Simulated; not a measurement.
# GaP: a normal mode against strain

How does the energy of GaP (P6_3mc, No. 186; 4 atoms in the cell) change over two coordinates at once? A grid of runs gives the map.

Computed with an electronic-structure code (DFT PBE, scalar-relativistic, plane waves, PAW, unless a step's input says otherwise).

## Step 1: The starting structure

The structure is hexagonal, space group P6_3mc (No. 186). The conventional cell has a = 3.881 Å, b = 3.881 Å, c = 6.394 Å, α = 90.00°, β = 90.00°, γ = 120.00°. Ga (site symmetry 3m) has 4 P at 2.38 to 2.39 Å as nearest neighbours. P (site symmetry 3m) has 4 Ga at 2.38 to 2.39 Å as nearest neighbours.

As a file:

```
Ga P
1.0
     3.88149    0.00000    0.00000
    -1.94075    3.36147    0.00000
     0.00000    0.00000    6.39427
Ga P
2 2
Cartesian
  1.9407 1.1205 3.1968
  0.0000 2.2410 -0.0003
  1.9407 1.1205 5.5889
  0.0000 2.2410 2.3918
```

It goes back to an entry of the Materials Project, which need not be the stable form.

This cell was relaxed beforehand with the same method: volume 20.86 Å³/atom, gap on the mesh 1.29 eV.

## Step 2: The grid

The energy is mapped over a normal mode and a strain (zone-centre modes of the cell shown) (x along [1 0 0], y along [1 2 0], z along [0 0 1] of the conventional cell).

- amplitude of mode 4 (77 cm⁻¹), largest displacement in the unstrained cell: 7 values from −0.171 to 0.171 Å
- equal normal strain along x, y and z: 7 values from −2.50 to 2.50 %

Nothing else is relaxed (the pattern is fixed in fractional coordinates). Energies count from the relaxed high-symmetry cell. Points are written as (first, second).

The modes come from a phonon run on the reference cell, made beforehand.

The patterns, per unit of each coordinate (Å):

| atom | x1 | y1 | z1 |
| --- | --- | --- | --- |
| Ga1 | 1.000 | 0.000 | 0.000 |
| Ga2 | -1.000 | 0.000 | 0.000 |
| P3 | -0.895 | 0.000 | 0.000 |
| P4 | 0.895 | 0.000 | 0.000 |

Of the runs on the grid, 6 are shown in the steps below; the others differ only in the two coordinates.

## Step 3: The run at (0.000 Å, 0.83 %)

Contents of input.yaml:

```yaml
crystal:
  lattice:
    - [3.9137075054, 0.0, 0.0]
    - [-1.9568537527, 3.3893701227, 0.0]
    - [0.0, 0.0, 6.4473376849]
  atoms:
    - { symbol: Ga, position: [0.6666666667, 0.3333333333, 0.4999502686] }
    - { symbol: Ga, position: [0.3333333333, 0.6666666667, 0.9999502686] }
    - { symbol: P, position: [0.6666666667, 0.3333333333, 0.8740497314] }
    - { symbol: P, position: [0.3333333333, 0.6666666667, 0.3740497314] }
basis:
  ecutwfc: 420
kpoints:
  mp_grid: { grid: [9, 9, 4] }
hamiltonian:
  xc: pbe
  pseudopotentials: { kind: paw, paw: { folder: soft_1 } }
scf:
  occupations: { method: gaussian, width: 0.05 }
output:
  forces: true
  stress: true
  eigenvalues: true
```

Command:

```
dft run input.yaml --threads 1 --pin off --max-ram 2048MiB --backend cpu --events-out ev --progress --plain --runs-dir out
```

What it wrote, shortened:

```text
Warning: RAYON_NUM_THREADS=1 ignored (pool sized by the plan → 1); use --threads N
[...]
Pseudopotentials: kind: paw
Pseudopotential: Ga, paw, valence charge 13, recommended cutoff 420 eV (normal), <dir>
Pseudopotential: P, paw, valence charge 5, recommended cutoff 420 eV (normal), <dir>
Functional definition: PBE
[...]
Crystal: 4 atoms, lattice volume = 85.524 Å³
Basis set: ecut = 420 eV, 1689 PW (Γ), exchange–correlation on 54×54×90 points (8 copies of the dense FFT grid, shifted against one another)
Bands: 22, of which v1, the nominal top of the filled ones, is band 18 counted from 1 (17 counted from 0)
Symmetry: 12 space group operations
Space group: P63mc (ITA 186), of the structure as read, at distance tolerance 4.4e-5 Å
k-points: 36 of 324 (time reversal used)
[...]
SCF iter   1: F=—  HF=-9079.357559 eV  |F-HF|=—  |Δ(HF+E_count)|=         —  Δρ=4.46e-2  dr2=1.35e0  ethr=3.10e-3  ⟨swp⟩=6.7  Hψ=4139  notcnv=0
[...]
SCF iter   8: F=-9079.080317 eV  HF=-9079.080317 eV  |F-HF|=7.54e-8  |Δ(HF+E_count)|=   4.92e-6  Δρ=5.81e-6  dr2=3.21e-8  ethr=2.78e-10  ⟨swp⟩=6.0  Hψ=4464  notcnv=0
[...]
SCF converged after 8 iterations
Free energy (F): -9079.080317 eV
[...]
E sigma→0 (E₀):  -9079.080317 eV
Fermi energy:    7.102109 eV
[...]
--- Forces (eV/Å), atoms counted from 1 ---
  atom   1  Ga     0.00000000     0.00000000    -0.00722036
  atom   2  Ga     0.00000000    -0.00000000    -0.00722036
  atom   3  P      0.00000000    -0.00000000     0.00721136
  atom   4  P     -0.00000000     0.00000000     0.00721136
[...]
--- Stress (GPa, compression-positive) ---
       -1.756778       0.000000       0.000000
        0.000000      -1.756778      -0.000000
        0.000000      -0.000000      -1.773258
  P = ⅓ Tr σ = -1.7623 GPa (-17.623 kbar)
--- Band table (eV; the first three rows and the last of 36) ---
  k-point 0: bands = ["-8.1194", "-8.0533", "-8.0496", "-8.0496", "-8.0375", "-8.0375", "-7.9780", "-7.9780", "-7.9612", "-7.9612", "-5.7022", "-3.8203", "0.0595", "5.3352", "5.3352", "6.3294", "6.4892", "6.4892", "7.7136", "7.8882", "10.1666", "10.1666"]
[...]
```

Run time: 7 s. Hardware: 1 thread of Intel Xeon Platinum 8259CL at 2.50GHz (Skylake/Cascade Lake), shared host; peak memory 0.39 GiB.

That is 12 meV from the zero.

## Step 4: The run at (0.000 Å, 2.50 %)

Changes to input.yaml since step 3:

```diff
@@ -2,5 +2,5 @@
   lattice:
-    - [3.9137075054, 0.0, 0.0]
-    - [-1.9568537527, 3.3893701227, 0.0]
-    - [0.0, 0.0, 6.4473376849]
+    - [3.9785284073, 0.0, 0.0]
+    - [-1.9892642036, 3.4455066704, 0.0]
+    - [0.0, 0.0, 6.5541219152]
   atoms:
@@ -23 +23,5 @@
   eigenvalues: true
+  write_density: true
+  write_potential: true
+  elf: true
+  volumetric_format: npy
```

Command:

```
dft run input.yaml --threads 1 --pin off --max-ram 2048MiB --backend cpu --events-out ev --progress --plain --runs-dir out
```

What it wrote, shortened:

```text
Warning: RAYON_NUM_THREADS=1 ignored (pool sized by the plan → 1); use --threads N
[...]
[... 4 set-up lines as earlier in the session ...]
[...]
Crystal: 4 atoms, lattice volume = 89.844 Å³
Basis set: ecut = 420 eV, 1761 PW (Γ), exchange–correlation on 54×54×90 points (8 copies of the dense FFT grid, shifted against one another)
Bands: 22, of which v1, the nominal top of the filled ones, is band 18 counted from 1 (17 counted from 0)
[... 1 set-up line as earlier in the session ...]
Space group: P63mc (ITA 186), of the structure as read, at distance tolerance 4.5e-5 Å
k-points: 36 of 324 (time reversal used)
[...]
SCF iter   1: F=—  HF=-9079.243701 eV  |F-HF|=—  |Δ(HF+E_count)|=         —  Δρ=4.28e-2  dr2=1.29e0  ethr=3.10e-3  ⟨swp⟩=6.6  Hψ=4123  notcnv=0
[...]
SCF iter   8: F=-9078.990402 eV  HF=-9078.990402 eV  |F-HF|=8.00e-8  |Δ(HF+E_count)|=   4.88e-6  Δρ=6.22e-6  dr2=3.19e-8  ethr=2.78e-10  ⟨swp⟩=11.9  Hψ=7230  notcnv=0
[...]
SCF converged after 8 iterations
Free energy (F): -9078.990402 eV
[...]
E sigma→0 (E₀):  -9078.990402 eV
Fermi energy:    6.416403 eV
[...]
--- Forces (eV/Å), atoms counted from 1 ---
  atom   1  Ga    -0.00000000     0.00000000    -0.02054984
  atom   2  Ga     0.00000000     0.00000000    -0.02054984
  atom   3  P      0.00000000     0.00000000     0.02054075
  atom   4  P     -0.00000000    -0.00000000     0.02054075
[...]
--- Stress (GPa, compression-positive) ---
       -4.745535      -0.000000       0.000000
       -0.000000      -4.745535       0.000000
        0.000000       0.000000      -4.790946
  P = ⅓ Tr σ = -4.7607 GPa (-47.607 kbar)
--- Band table (eV; the first three rows and the last of 36) ---
[... band rows left out ...]
[...]
```

Wall time 10 s (1 thread of Intel Xeon Platinum 8259CL at 2.50GHz (Skylake/Cascade Lake), shared host); peak memory 0.4 GiB.

Density in a lattice plane of the grid's cell (edges 3.98 and 6.55 Å, at 0.333 of the third edge), which holds Ga and P.

Ten even steps from '0' (0.03 e/Å³) to '9' (36.89 e/Å³):
```
00000000000000
00000000000000
00000000000000
00000000000000
00000000000000
00000000000000
00000000000000
00000000000000
00000000133000
00000000397100
00000000133000
00000000000000
00000000000000
00000000000000
00000000000000
00000000000000
00000000000000
00000000000000
00000000000000
00000000000000
```
Columns run along the first of these edges and rows up along the second, over one cell in 14 and 20 even steps from the bottom left corner. Atoms in the plane (fractional): Ga at (0.67, 0.50), P at (0.67, 0.87).

ELF in the same plane.

Values, 12 rows by 8 columns:
```
0.67 0.29 0.36 0.77 0.82 0.10 0.27 0.85
0.58 0.20 0.27 0.69 0.72 0.12 0.23 0.77
0.32 0.06 0.09 0.47 0.80 0.90 0.88 0.71
0.13 0.03 0.04 0.23 0.51 0.54 0.55 0.44
0.24 0.16 0.18 0.25 0.25 0.13 0.16 0.25
0.48 0.52 0.53 0.38 0.18 0.04 0.01 0.24
0.67 0.68 0.69 0.56 0.26 0.13 0.16 0.31
0.59 0.62 0.62 0.53 0.32 0.22 0.23 0.38
0.32 0.46 0.43 0.25 0.11 0.07 0.08 0.14
0.14 0.25 0.23 0.11 0.05 0.04 0.04 0.06
0.24 0.22 0.22 0.26 0.36 0.41 0.40 0.32
0.48 0.25 0.28 0.60 0.79 0.73 0.76 0.77
```
Columns run along the first of these edges and rows up along the second, over one cell in 8 and 12 even steps from the bottom left corner. Atoms in the plane (fractional): Ga at (0.67, 0.50), P at (0.67, 0.87).

Both are smooth fields of the valence electrons: close to the nuclei they are not physical.

Maxima of ELF outside the ion cores: 0.92 on the P–Ga line, 0.9 Å from P; 0.91 in the shell around P, 0.8 Å from P.

On the map this point reads 101 meV.

## Step 5: Grid point (0.000 Å, −0.83 %)

Changes to input.yaml since step 4:

```diff
@@ -2,5 +2,5 @@
   lattice:
-    - [3.9785284073, 0.0, 0.0]
-    - [-1.9892642036, 3.4455066704, 0.0]
-    - [0.0, 0.0, 6.5541219152]
+    - [3.8492747527, 0.0, 0.0]
+    - [-1.9246373763, 3.333569722, 0.0]
+    - [0.0, 0.0, 6.3411928813]
   atoms:
@@ -23,5 +23 @@
   eigenvalues: true
-  write_density: true
-  write_potential: true
-  elf: true
-  volumetric_format: npy
```

Command:

```
dft run input.yaml --threads 1 --pin off --max-ram 2048MiB --backend cpu --events-out ev --progress --plain --runs-dir out
```

What it wrote, shortened:

```text
[...]
SCF converged after 8 iterations
Free energy (F): -9079.078637 eV
[...]
E sigma→0 (E₀):  -9079.078637 eV
Fermi energy:    7.779388 eV
[...]
--- Forces (eV/Å), atoms counted from 1 ---
  atom   1  Ga    -0.00000000     0.00000000     0.00855754
  atom   2  Ga    -0.00000000    -0.00000000     0.00855754
  atom   3  P      0.00000000    -0.00000000    -0.00856832
  atom   4  P      0.00000000     0.00000000    -0.00856832
[...]
--- Stress (GPa, compression-positive) ---
        2.058086       0.000000       0.000000
        0.000000       2.058086       0.000000
        0.000000       0.000000       2.086338
  P = ⅓ Tr σ = 2.0675 GPa (20.675 kbar)
--- Band table (eV; the first three rows and the last of 36) ---
  k-point 0: bands = ["-7.5988", "-7.5171", "-7.5127", "-7.5127", "-7.4985", "-7.4985", "-7.4292", "-7.4292", "-7.4091", "-7.4091", "-5.4566", "-3.4174", "0.3931", "5.8692", "5.8692", "6.9317", "7.1041", "7.1041", "8.4534", "8.9102", "10.7570", "10.7570"]
[...]
```

Wall time 6.4 s (1 thread of Intel Xeon Platinum 8259CL at 2.50GHz (Skylake/Cascade Lake), shared host); peak memory 0.38 GiB.

On the map this point reads 13 meV.

## Step 6: The run at (0.000 Å, −2.50 %)

Changes to input.yaml since step 5:

```diff
@@ -2,5 +2,5 @@
   lattice:
-    - [3.8492747527, 0.0, 0.0]
-    - [-1.9246373763, 3.333569722, 0.0]
-    - [0.0, 0.0, 6.3411928813]
+    - [3.7844538508, 0.0, 0.0]
+    - [-1.8922269254, 3.2774331743, 0.0]
+    - [0.0, 0.0, 6.234408651]
   atoms:
```

Command:

```
dft run input.yaml --threads 1 --pin off --max-ram 2048MiB --backend cpu --events-out ev --progress --plain --runs-dir out
```

What it wrote, shortened:

```text
[...]
SCF converged after 8 iterations
Free energy (F): -9078.967608 eV
[...]
E sigma→0 (E₀):  -9078.967608 eV
Fermi energy:    8.507747 eV
[...]
--- Forces (eV/Å), atoms counted from 1 ---
  atom   1  Ga     0.00000000     0.00000000     0.02729504
  atom   2  Ga     0.00000000    -0.00000000     0.02729504
  atom   3  P     -0.00000000    -0.00000000    -0.02730610
  atom   4  P      0.00000000     0.00000000    -0.02730610
[...]
--- Stress (GPa, compression-positive) ---
        6.919737      -0.000000      -0.000000
        0.000000       6.919737       0.000000
       -0.000000       0.000000       7.014670
  P = ⅓ Tr σ = 6.9514 GPa (69.514 kbar)
--- Band table (eV; the first three rows and the last of 36) ---
  k-point 0: bands = ["-7.0544", "-6.9533", "-6.9481", "-6.9481", "-6.9314", "-6.9314", "-6.8508", "-6.8508", "-6.8269", "-6.8269", "-5.1943", "-2.9831", "0.7471", "6.4455", "6.4455", "7.5822", "7.7687", "7.7687", "9.2456", "9.9964", "11.3865", "11.3865"]
[...]
```

Run time: 7.5 s. Hardware: 1 thread of Intel Xeon Platinum 8259CL at 2.50GHz (Skylake/Cascade Lake), shared host; peak memory 0.43 GiB.

Energy on the map's scale: 124 meV.

## Step 7: Point (0.000 Å, 1.67 %)

Changes to input.yaml since step 6:

```diff
@@ -2,5 +2,5 @@
   lattice:
-    - [3.7844538508, 0.0, 0.0]
-    - [-1.8922269254, 3.2774331743, 0.0]
-    - [0.0, 0.0, 6.234408651]
+    - [3.9463120309, 0.0, 0.0]
+    - [-1.9731560154, 3.41760647, 0.0]
+    - [0.0, 0.0, 6.5010495133]
   atoms:
@@ -23 +23,5 @@
   eigenvalues: true
+  write_density: true
+  write_potential: true
+  elf: true
+  volumetric_format: npy
```

Command:

```
dft run input.yaml --threads 1 --pin off --max-ram 2048MiB --backend cpu --events-out ev --progress --plain --runs-dir out
```

What it wrote, shortened:

```text
Warning: RAYON_NUM_THREADS=1 ignored (pool sized by the plan → 1); use --threads N
[...]
[... 4 set-up lines as earlier in the session ...]
[...]
Crystal: 4 atoms, lattice volume = 87.679 Å³
Basis set: ecut = 420 eV, 1761 PW (Γ), exchange–correlation on 54×54×90 points (8 copies of the dense FFT grid, shifted against one another)
Bands: 22, of which v1, the nominal top of the filled ones, is band 18 counted from 1 (17 counted from 0)
[... 2 set-up lines as earlier in the session ...]
k-points: 36 of 324 (time reversal used)
[...]
SCF iter   1: F=—  HF=-9079.310484 eV  |F-HF|=—  |Δ(HF+E_count)|=         —  Δρ=4.37e-2  dr2=1.32e0  ethr=3.10e-3  ⟨swp⟩=6.6  Hψ=4125  notcnv=0
[...]
SCF iter   8: F=-9079.045558 eV  HF=-9079.045557 eV  |F-HF|=7.73e-8  |Δ(HF+E_count)|=   4.89e-6  Δρ=6.05e-6  dr2=3.13e-8  ethr=2.78e-10  ⟨swp⟩=11.3  Hψ=7122  notcnv=0
[...]
SCF converged after 8 iterations
Free energy (F): -9079.045558 eV
[...]
E sigma→0 (E₀):  -9079.045558 eV
Fermi energy:    6.776074 eV
[...]
--- Forces (eV/Å), atoms counted from 1 ---
  atom   1  Ga     0.00000000    -0.00000000    -0.01422517
  atom   2  Ga    -0.00000000     0.00000000    -0.01422517
  atom   3  P     -0.00000000     0.00000000     0.01421612
  atom   4  P      0.00000000    -0.00000000     0.01421612
[...]
--- Stress (GPa, compression-positive) ---
       -3.356899      -0.000000      -0.000000
        0.000000      -3.356899       0.000000
       -0.000000       0.000000      -3.389745
  P = ⅓ Tr σ = -3.3678 GPa (-33.678 kbar)
--- Band table (eV; the first three rows and the last of 36) ---
[... band rows left out ...]
[...]
```

Wall time 8.8 s (1 thread of Intel Xeon Platinum 8259CL at 2.50GHz (Skylake/Cascade Lake), shared host); peak memory 0.4 GiB.

Density in a lattice plane of the grid's cell (edges 3.95 and 6.50 Å, at 0.333 of the third edge), which holds Ga and P.

Ten even steps from '0' (0.03 e/Å³) to '9' (37.06 e/Å³):
```
00000000000000
00000000000000
00000000000000
00000000000000
00000000000000
00000000000000
00000000000000
00000000000000
00000000133000
00000000397100
00000000133000
00000000000000
00000000000000
00000000000000
00000000000000
00000000000000
00000000000000
00000000000000
00000000000000
00000000000000
```
Columns run along the first of these edges and rows up along the second, over one cell in 14 and 20 even steps from the bottom left corner. Atoms in the plane (fractional): Ga at (0.67, 0.50), P at (0.67, 0.87).

ELF in the same plane.

Ten even steps from '0' (0.00) to '9' (0.90):
```
64234799634898
74235898300599
64224787200388
52113688655787
31001478999986
10000257899874
10000234444443
21111222222222
33333322000122
55555431000023
67777632000124
77777742212235
67777653222235
56665532222234
34554311000012
23332100000001
12221100000000
22222222333322
32222456666664
53223688878887
```
Columns run along the first of these edges and rows up along the second, over one cell in 14 and 20 even steps from the bottom left corner. Atoms in the plane (fractional): Ga at (0.67, 0.50), P at (0.67, 0.87).

Both are smooth fields of the valence electrons: close to the nuclei they are not physical.

The highest ELF values outside the cores: 0.91 on the P–Ga line, 0.9 Å from P; 0.91 in the shell around P, 0.8 Å from P.

On the map this point reads 46 meV.

## Step 8: The run at (0.000 Å, −1.67 %)

Changes to input.yaml since step 7:

```diff
@@ -2,5 +2,5 @@
   lattice:
-    - [3.9463120309, 0.0, 0.0]
-    - [-1.9731560154, 3.41760647, 0.0]
-    - [0.0, 0.0, 6.5010495133]
+    - [3.8166702272, 0.0, 0.0]
+    - [-1.9083351136, 3.3053333746, 0.0]
+    - [0.0, 0.0, 6.2874810529]
   atoms:
@@ -23,5 +23 @@
   eigenvalues: true
-  write_density: true
-  write_potential: true
-  elf: true
-  volumetric_format: npy
```

Command:

```
dft run input.yaml --threads 1 --pin off --max-ram 2048MiB --backend cpu --events-out ev --progress --plain --runs-dir out
```

What it wrote, shortened:

```text
[...]
SCF converged after 8 iterations
Free energy (F): -9079.037708 eV
[...]
E sigma→0 (E₀):  -9079.037708 eV
Fermi energy:    8.139633 eV
[...]
--- Forces (eV/Å), atoms counted from 1 ---
  atom   1  Ga     0.00000000    -0.00000000     0.01760464
  atom   2  Ga     0.00000000     0.00000000     0.01760464
  atom   3  P      0.00000000     0.00000000    -0.01761625
  atom   4  P      0.00000000    -0.00000000    -0.01761625
[...]
--- Stress (GPa, compression-positive) ---
        4.362796      -0.000000       0.000000
       -0.000000       4.362796       0.000000
        0.000000       0.000000       4.421678
  P = ⅓ Tr σ = 4.3824 GPa (43.824 kbar)
--- Band table (eV; the first three rows and the last of 36) ---
  k-point 0: bands = ["-7.3276", "-7.2366", "-7.2318", "-7.2318", "-7.2164", "-7.2164", "-7.1416", "-7.1416", "-7.1197", "-7.1197", "-5.3267", "-3.2028", "0.5687", "6.1540", "6.1540", "7.2530", "7.4324", "7.4324", "8.8457", "9.4495", "11.0690", "11.0690"]
[...]
```

It took 6.8 s on 1 thread of Intel Xeon Platinum 8259CL at 2.50GHz (Skylake/Cascade Lake), shared host; peak memory 0.38 GiB.

Energy on the map's scale: 54 meV.

## Step 9: The map

28 points were computed, 21 more follow by symmetry. Energies in meV, from the relaxed high-symmetry cell:

```tsv
equal normal strain along x, y and z (%) ↓, amplitude of mode 4 (77 cm⁻¹), largest displacement in the unstrained cell (Å) →	−0.171	−0.114	−0.057	0.000	0.057	0.114	0.171
2.50	174	133	109	101	109	133	174
1.67	116	77	54	46	54	77	116
0.83	78	40	19	12	19	40	78
0.00	62	27	7	0	7	27	62
−0.83	72	39	20	13	20	39	72
−1.67	108	78	60	54	60	78	108
−2.50	173	145	129	124	129	145	173
```

The pressure (GPa) at each point:

```tsv
equal normal strain along x, y and z (%) ↓, amplitude of mode 4 (77 cm⁻¹), largest displacement in the unstrained cell (Å) →	−0.171	−0.114	−0.057	0.000	0.057	0.114	0.171
2.50	−5.0	−4.9	−4.8	−4.8	−4.8	−4.9	−5.0
1.67	−3.6	−3.5	−3.4	−3.4	−3.4	−3.5	−3.6
0.83	−2.0	−1.9	−1.8	−1.8	−1.8	−1.9	−2.0
0.00	−0.3	−0.1	0.0	0.0	0.0	−0.1	−0.3
−0.83	1.7	1.9	2.0	2.1	2.0	1.9	1.7
−1.67	4.0	4.2	4.3	4.4	4.3	4.2	4.0
−2.50	6.5	6.8	6.9	7.0	6.9	6.8	6.5
```

The band gap on the k-mesh (eV) at each point:

```csv
"equal normal strain along x, y and z (%) ↓, amplitude of mode 4 (77 cm⁻¹), largest displacement in the unstrained cell (Å) →",−0.171,−0.114,−0.057,0.000,0.057,0.114,0.171
2.50,0.90,0.93,0.97,1.01,0.97,0.93,0.90
1.67,1.08,1.12,1.13,1.16,1.13,1.12,1.08
0.83,1.22,1.20,1.20,1.22,1.20,1.20,1.22
0.00,1.29,1.26,1.26,1.29,1.26,1.26,1.29
−0.83,1.36,1.32,1.32,1.35,1.32,1.32,1.36
−1.67,1.41,1.39,1.38,1.41,1.38,1.39,1.41
−2.50,1.38,1.40,1.43,1.48,1.43,1.40,1.38
```

## Step 10: Outcome

| quantity | value |
| --- | --- |
| lowest point | (0.000 Å, 0.00 %), 0 meV |
| highest computed point | (−0.171 Å, 2.50 %), 174 meV above the lowest |
| pressure (GPa) | −5.0 at (−0.171 Å, 2.50 %) to 7.0 at (0.000 Å, −2.50 %); 0.0 at the lowest point |
| band gap on the k-mesh (eV) | 0.90 at (−0.171 Å, 2.50 %) to 1.48 at (0.000 Å, −2.50 %); 1.29 at the lowest point |
| time for all points | 9.2 min on 1 thread, shared host |

**Reading.** The lowest computed point is at (0.000 Å, 0.00 %), which is the relaxed high-symmetry cell itself. No other kind of well shows on this grid. The highest computed point, (−0.171 Å, 2.50 %), lies 174 meV above the lowest. Round the minimum the two coordinates are nearly uncoupled.

The gaps are Kohn-Sham values of a semilocal functional, not quasiparticle or optical gaps. Such gaps usually fall short of the measured ones.
